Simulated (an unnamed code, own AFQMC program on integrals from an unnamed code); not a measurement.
# The silicon atom (triplet): AFQMC on the coupled-cluster ladder, aug-cc-pVDZ

Aim: compute the silicon atom (triplet) with auxiliary-field quantum Monte Carlo on the same integrals as coupled cluster, and set the energies side by side.

Program: unnamed code, Gaussian basis, and an in-house AFQMC program on its integrals; all values are calculated. Level of theory: aug-cc-pVDZ, frozen cores. These are calculated values, not measurements.

Plan: Full CI; PBE (unrestricted); r2SCAN (unrestricted); PBE0 (unrestricted); CCSD(T) on UHF; B3LYP (unrestricted); wB97M-V (unrestricted); B2PLYP (unrestricted); Full CI; Full CI (quintet); CCSDT(Q) on UHF; Phaseless AFQMC, CISD trial on UHF; Phaseless AFQMC, single-determinant trial on UHF; Free-projection AFQMC, CISD trial on UHF.

## Step 1: The atom

A free atom, in its lowest state of this spin that the program finds.

1 atom, charge 0, spin multiplicity 3.

## Step 2: Full CI

Input file in.yaml:

```yaml
crystal:
  periodic: [false, false, false]
  atoms:
    - {symbol: Si, position_ang: [0.000000, 0.000000, 0.000000]}
basis:
  gaussian: {orbitals: aug-cc-pVDZ}
magnetization: {spin_polarized: false, initial_magnetization: 2}
correlation: {method: fci, electrons: outside_noble_gas}
```

Started as:

```bash
$ dft run in.yaml --threads 1 --pin off --events-out ev --progress --plain --max-ram 24576MiB --backend cuda --devices 0, --max-vram 18GiB
```

Output:

```text
Functional definition: HF
  name "HF"
  cite "Fock, Z. Phys. 61, 126 (1930) doi:10.1007/BF01340294"
  parent pbe
  exchange = exact_x
  correlation = 0
217 factors; integrals over basis functions are off by at most 2.3e-8 eV
mean field evaluation 1: about -7859.5150 eV, gradient 3.8e0 eV
mean field evaluation 2: about -7859.5150 eV, gradient 3.8e0 eV
mean field evaluation 4: about -7859.9267 eV, gradient 5.3e-1 eV
mean field evaluation 8: about -7859.9284 eV, gradient 1.3e-4 eV
mean field evaluation 16: about -7859.9284 eV, gradient 1.0e-4 eV
mean field evaluation 32: about -7859.9265 eV, gradient 4.3e-1 eV
mean field -7859.92841306 eV, -288.8470415292 hartree, gradient 8.5e-7 eV, S^2 2.000000; 3 other end points of the search recorded, 0 dependent functions left out
5 core orbitals not correlated: weight in the atoms' cores, before any rotation towards them, 1.000 or more for the frozen orbitals, at most 0.000 for the correlated occupied ones
reference -7859.92841306 eV, -288.8470415292 hartree; 3, 1 occupied and 19, 21 virtual orbitals, 217 factors
state -7861.88226929 eV, -288.9188444211 hartree
Total energy: -7861.88226929 eV, -288.9188444211 hartree
```

Run time: 6 s. Hardware: 1 × NVIDIA H100 80GB HBM3 with 1 thread of AMD EPYC 7R13 (Zen 3), shared host.

From the report: 6,606 determinants, symmetry B2g.

## Step 3: PBE (unrestricted)

Input file in.yaml:

```yaml
crystal:
  periodic: [false, false, false]
  atoms:
    - {symbol: Si, position_ang: [0.000000, 0.000000, 0.000000]}
basis:
  gaussian: {orbitals: aug-cc-pVDZ}
magnetization: {spin_polarized: true, initial_magnetization: 2}
hamiltonian: {xc: {name: PBE}}
output: {orbitals: {seedname: orbitals}}
```

Started as:

```bash
$ dft run in.yaml --threads 1 --pin off --events-out ev --progress --plain --max-ram 8192MiB --backend cpu
```

Output:

```text
Functional definition: PBE
  name "PBE"
  cite "Perdew, Burke & Ernzerhof, Phys. Rev. Lett. 77, 3865 (1996) doi:10.1103/PhysRevLett.77.3865"
  parent pbe
  parameter kappa = 0.804
  parameter beta = 0.06672455060314922
  exchange = pbe_x(kappa = kappa, mu = beta*pi^2/3)
  correlation = pbe_c(beta = beta)
232 factors; their error is unknown
mean field evaluation 1: about -7869.9789 eV, gradient 3.2e0 eV
mean field evaluation 2: about -7870.0896 eV, gradient 1.6e0 eV
mean field evaluation 4: about -7870.1174 eV, gradient 2.1e-2 eV
mean field evaluation 8: about -7870.0856 eV, gradient 3.9e-5 eV
mean field evaluation 16: about -7869.9730 eV, gradient 2.8e0 eV
mean field -7870.08563028 eV, -289.2203123770 hartree, gradient 3.9e-5 eV, S^2 2.003597; 1 other end points of the search recorded, 0 dependent functions left out
reference -7870.08568404 eV, -289.2203143527 hartree; 8, 6 occupied and 19, 21 virtual orbitals, 232 factors
Total energy: -7870.08568404 eV, -289.2203143527 hartree
```

It took 0.48 s on 1 thread of AMD EPYC 7R13 (Zen 3), shared host.

From the report: ⟨S²⟩ of the determinant 2.004 (pure triplet: 2.00).

## Step 4: r2SCAN (unrestricted)

Changes to in.yaml since step 3:

```diff
@@ -7,3 +7,2 @@
 magnetization: {spin_polarized: true, initial_magnetization: 2}
-hamiltonian: {xc: {name: PBE}}
-output: {orbitals: {seedname: orbitals}}
+hamiltonian: {xc: {name: r2SCAN}}
```

Same command.

Output:

```text
Functional definition: r2SCAN
  name "r2SCAN"
  cite "Furness, Kaplan, Ning, Perdew & Sun, J. Phys. Chem. Lett. 11, 8208 (2020) doi:10.1021/acs.jpclett.0c02405"
  cite "Furness, Kaplan, Ning, Perdew & Sun, J. Phys. Chem. Lett. 11, 9248 (2020) doi:10.1021/acs.jpclett.0c03077"
  parent r2scan
  parameter k0 = 0.174
  parameter k1 = 0.065
  parameter a1 = 4.9479
  exchange = r2scan_x(k0 = k0, k1 = k1, a1 = a1)
  correlation = r2scan_c
232 factors; their error is unknown
mean field evaluation 1: about -7873.2321 eV, gradient 3.0e0 eV
mean field evaluation 2: about -7873.3512 eV, gradient 1.0e0 eV
mean field evaluation 4: about -7873.3618 eV, gradient 1.6e-2 eV
mean field evaluation 8: about -7873.3294 eV, gradient 3.5e-4 eV
mean field evaluation 16: about -7873.3294 eV, gradient 2.4e-5 eV
mean field -7873.32944055 eV, -289.3395202060 hartree, gradient 2.5e-5 eV, S^2 2.008564; 2 other end points of the search recorded, 0 dependent functions left out
reference -7873.32946536 eV, -289.3395211176 hartree; 8, 6 occupied and 19, 21 virtual orbitals, 232 factors
Total energy: -7873.32946536 eV, -289.3395211176 hartree
```

Wall time 1.5 s (1 thread of AMD EPYC 7R13 (Zen 3), shared host).

From the report: ⟨S²⟩ of the determinant 2.009 (pure triplet: 2.00).

## Step 5: PBE0 (unrestricted)

Changes to in.yaml since step 4:

```diff
@@ -7,2 +7,3 @@
 magnetization: {spin_polarized: true, initial_magnetization: 2}
-hamiltonian: {xc: {name: r2SCAN}}
+hamiltonian: {xc: {name: PBE0}}
+output: {orbitals: {seedname: orbitals}}
```

The command is unchanged.

Output:

```text
Functional definition: PBE0
  name "PBE0"
  cite "Adamo & Barone, J. Chem. Phys. 110, 6158 (1999) doi:10.1063/1.478522"
  cite "Perdew, Burke & Ernzerhof, Phys. Rev. Lett. 77, 3865 (1996) doi:10.1103/PhysRevLett.77.3865"
  parent pbe
  parameter a = 0.25
  parameter kappa = 0.804
  parameter beta = 0.06672455060314922
  exchange = (1 - a)*pbe_x(kappa = kappa, mu = beta*pi^2/3) + a*exact_x
  correlation = pbe_c(beta = beta)
145 factors; integrals over basis functions are off by at most 1.3e-4 eV
mean field evaluation 1: about -7870.7635 eV, gradient 2.5e0 eV
mean field evaluation 2: about -7870.8398 eV, gradient 6.9e-1 eV
mean field evaluation 4: about -7870.8445 eV, gradient 1.7e-1 eV
mean field evaluation 8: about -7870.8448 eV, gradient 1.3e-4 eV
mean field -7870.84480655 eV, -289.2482115904 hartree, gradient 5.8e-6 eV, S^2 2.005110; 0 other end points of the search recorded, 0 dependent functions left out
reference -7870.84484770 eV, -289.2482131027 hartree; 8, 6 occupied and 19, 21 virtual orbitals, 145 factors
Total energy: -7870.84484770 eV, -289.2482131027 hartree
```

It took 0.3 s on 1 thread of AMD EPYC 7R13 (Zen 3), shared host.

From the report: ⟨S²⟩ of the determinant 2.005 (pure triplet: 2.00).

## Step 6: CCSD(T) on UHF

Changes to in.yaml since step 5:

```diff
@@ -7,3 +7,2 @@
 magnetization: {spin_polarized: true, initial_magnetization: 2}
-hamiltonian: {xc: {name: PBE0}}
-output: {orbitals: {seedname: orbitals}}
+correlation: {method: ccsd_t, electrons: outside_noble_gas, hamiltonian_folder: ham}
```

Started as:

```bash
$ dft run in.yaml --threads 1 --pin off --events-out ev --progress --plain --max-ram 24576MiB --backend cuda --devices 0, --max-vram 18GiB
```

Output, cut to the lines that bear on the results:

```text
Functional definition: HF
  name "HF"
  cite "Fock, Z. Phys. 61, 126 (1930) doi:10.1007/BF01340294"
  parent pbe
[...]
145 factors; integrals over basis functions are off by at most 1.3e-4 eV
[...]
mean field -7860.03439201 eV, -288.8509361838 hartree, gradient 5.9e-7 eV, S^2 2.013621; 4 other end points of the search recorded, 0 dependent functions left out
5 core orbitals not correlated: weight in the atoms' cores, before any rotation towards them, 1.000 or more for the frozen orbitals, at most 0.000 for the correlated occupied ones
reference -7860.03439201 eV, -288.8509361838 hartree; 3, 1 occupied and 19, 21 virtual orbitals, 145 factors
second order -1.26624603 eV of doubles, -0.00000000 eV of singles
cycle   1  -1.62608190 eV  change   -3.6e-1 eV  update   5.8e-2
[...]
cycle   9  -1.79814928 eV  change    1.1e-6 eV  update   6.0e-7
perturbative correction -0.03504781 eV, -0.0012879831 hartree
Total energy: -7861.86758909 eV, -288.9183049339 hartree
```

Wall time 2.6 s (1 × NVIDIA H100 80GB HBM3 with 1 thread of AMD EPYC 7R13 (Zen 3), shared host).

From the report: ⟨S²⟩ of the determinant 2.014 (pure triplet: 2.00); correlation -1.8332 eV; T1 0.011; largest double amplitude 0.08.

This run also writes the integrals to the folder ham.

## Step 7: B3LYP (unrestricted)

Changes to in.yaml since step 6:

```diff
@@ -7,2 +7,2 @@
 magnetization: {spin_polarized: true, initial_magnetization: 2}
-correlation: {method: ccsd_t, electrons: outside_noble_gas, hamiltonian_folder: ham}
+hamiltonian: {xc: {name: B3LYP}}
```

Started as:

```bash
$ dft run in.yaml --threads 1 --pin off --events-out ev --progress --plain --max-ram 8192MiB --backend cpu
```

Output, cut to the lines that bear on the results:

```text
Functional definition: B3LYP
  name "B3LYP"
  cite "Stephens, Devlin, Chabalowski & Frisch, J. Phys. Chem. 98, 11623 (1994) doi:10.1021/j100096a001"
  cite "Becke, Phys. Rev. A 38, 3098 (1988) doi:10.1103/PhysRevA.38.3098"
  cite "Lee, Yang & Parr, Phys. Rev. B 37, 785 (1988) doi:10.1103/PhysRevB.37.785"
  cite "Vosko, Wilk & Nusair, Can. J. Phys. 58, 1200 (1980) doi:10.1139/p80-159"
[...]
145 factors; integrals over basis functions are off by at most 1.3e-4 eV
[...]
mean field -7874.69856539 eV, -289.3898346156 hartree, gradient 6.2e-5 eV, S^2 2.003639; 1 other end points of the search recorded, 0 dependent functions left out
reference -7874.69874927 eV, -289.3898413733 hartree; 8, 6 occupied and 19, 21 virtual orbitals, 145 factors
Total energy: -7874.69874927 eV, -289.3898413733 hartree
```

Run time: 0.52 s. Hardware: 1 thread of AMD EPYC 7R13 (Zen 3), shared host.

From the report: ⟨S²⟩ of the determinant 2.004 (pure triplet: 2.00).

## Step 8: wB97M-V (unrestricted)

Changes to in.yaml since step 7:

```diff
@@ -7,2 +7,3 @@
 magnetization: {spin_polarized: true, initial_magnetization: 2}
-hamiltonian: {xc: {name: B3LYP}}
+hamiltonian: {xc: {name: wB97M-V}}
+output: {orbitals: {seedname: orbitals}}
```

Same command.

Output, cut to the lines that bear on the results:

```text
Functional definition: wB97M-V
  name "wB97M-V"
  cite "Mardirossian & Head-Gordon, J. Chem. Phys. 144, 214110 (2016) doi:10.1063/1.4952647"
  cite "Becke, J. Chem. Phys. 107, 8554 (1997) doi:10.1063/1.475007"
  cite "Vydrov & Van Voorhis, J. Chem. Phys. 133, 244103 (2010) doi:10.1063/1.3521275"
  # Of w^i u^j: cxij and so on, Table III.
[...]
  gx(w, u) = 1 - cx + cx01*u + cx10*w
  gss(w, u) = css00 + css04*u^4 + css10*w + css20*w^2 + css43*w^4*u^3
  gos(w, u) = cos00 + cos10*w + (cos20 + cos21*u)*w^2 + (cos60 + cos61*u)*w^6
[...]
      + integral(e_c_pw_mod_opposite_spin*gos(b97_w_opposite, b97_u_opposite)) + vv10(b, c)
145 factors; integrals over basis functions are off by at most 1.3e-4 eV
64 factors; integrals over basis functions are off by at most 1.3e-4 eV
[...]
mean field -7873.67340877 eV, -289.3521608047 hartree, gradient 2.6e-5 eV, S^2 2.001364; 0 other end points of the search recorded, 0 dependent functions left out
reference -7873.67345418 eV, -289.3521624737 hartree; 8, 6 occupied and 19, 21 virtual orbitals, 145 factors
Total energy: -7873.67345418 eV, -289.3521624737 hartree
```

Run time: 1 s. Hardware: 1 thread of AMD EPYC 7R13 (Zen 3), shared host.

From the report: ⟨S²⟩ of the determinant 2.001 (pure triplet: 2.00).

## Step 9: B2PLYP (unrestricted)

Changes to in.yaml since step 8:

```diff
@@ -7,3 +7,3 @@
 magnetization: {spin_polarized: true, initial_magnetization: 2}
-hamiltonian: {xc: {name: wB97M-V}}
-output: {orbitals: {seedname: orbitals}}
+hamiltonian: {xc: {name: B2PLYP}}
+correlation: {electrons: outside_noble_gas}
```

Same command.

Output, cut to the lines that bear on the results:

```text
Functional definition: B2PLYP
  name "B2PLYP"
  cite "Grimme, J. Chem. Phys. 124, 034108 (2006) doi:10.1063/1.2148954"
  cite "Becke, Phys. Rev. A 38, 3098 (1988) doi:10.1103/PhysRevA.38.3098"
  cite "Lee, Yang & Parr, Phys. Rev. B 37, 785 (1988) doi:10.1103/PhysRevB.37.785"
[...]
145 factors; integrals over basis functions are off by at most 1.3e-4 eV
[...]
mean field -7870.43808003 eV, -289.2332646665 hartree, gradient 1.1e-6 eV, S^2 2.006596; 0 other end points of the search recorded, 0 dependent functions left out
5 core orbitals not correlated: weight in the atoms' cores, before any rotation towards them, 1.000 or more for the frozen orbitals, at most 0.000 for the correlated occupied ones
reference -7870.43819477 eV, -289.2332688833 hartree; 3, 1 occupied and 19, 21 virtual orbitals, 145 factors
second order -1.64794662 eV of doubles, -0.00000000 eV of singles
Total energy: -7870.88314036 eV, -289.2496203320 hartree
```

Wall time 0.36 s (1 thread of AMD EPYC 7R13 (Zen 3), shared host).

From the report: ⟨S²⟩ of the determinant 2.007 (pure triplet: 2.00).

## Step 10: Full CI

Input file in.yaml:

```yaml
hamiltonian:
  integrals:
    folder: ../ham
correlation: {method: fci}
```

Started as:

```bash
$ dft run in.yaml --threads 1 --pin off --events-out ev --progress --plain --max-ram 24576MiB --backend cuda --devices 0, --max-vram 18GiB
```

Output:

```text
Functional definition: HF
  name "HF"
  cite "Fock, Z. Phys. 61, 126 (1930) doi:10.1007/BF01340294"
  parent pbe
  exchange = exact_x
  correlation = 0
reference -7860.03439201 eV, -288.8509361838 hartree; 3, 1 occupied and 19, 21 virtual orbitals, 145 factors
state -7861.88256672 eV, -288.9188553516 hartree
Total energy: -7861.88256672 eV, -288.9188553516 hartree
```

Run time: 2.9 s. Hardware: 1 × NVIDIA H100 80GB HBM3 with 1 thread of AMD EPYC 7R13 (Zen 3), shared host.

From the report: 4,224 determinants.

(Part 1 of 2 ends here.)
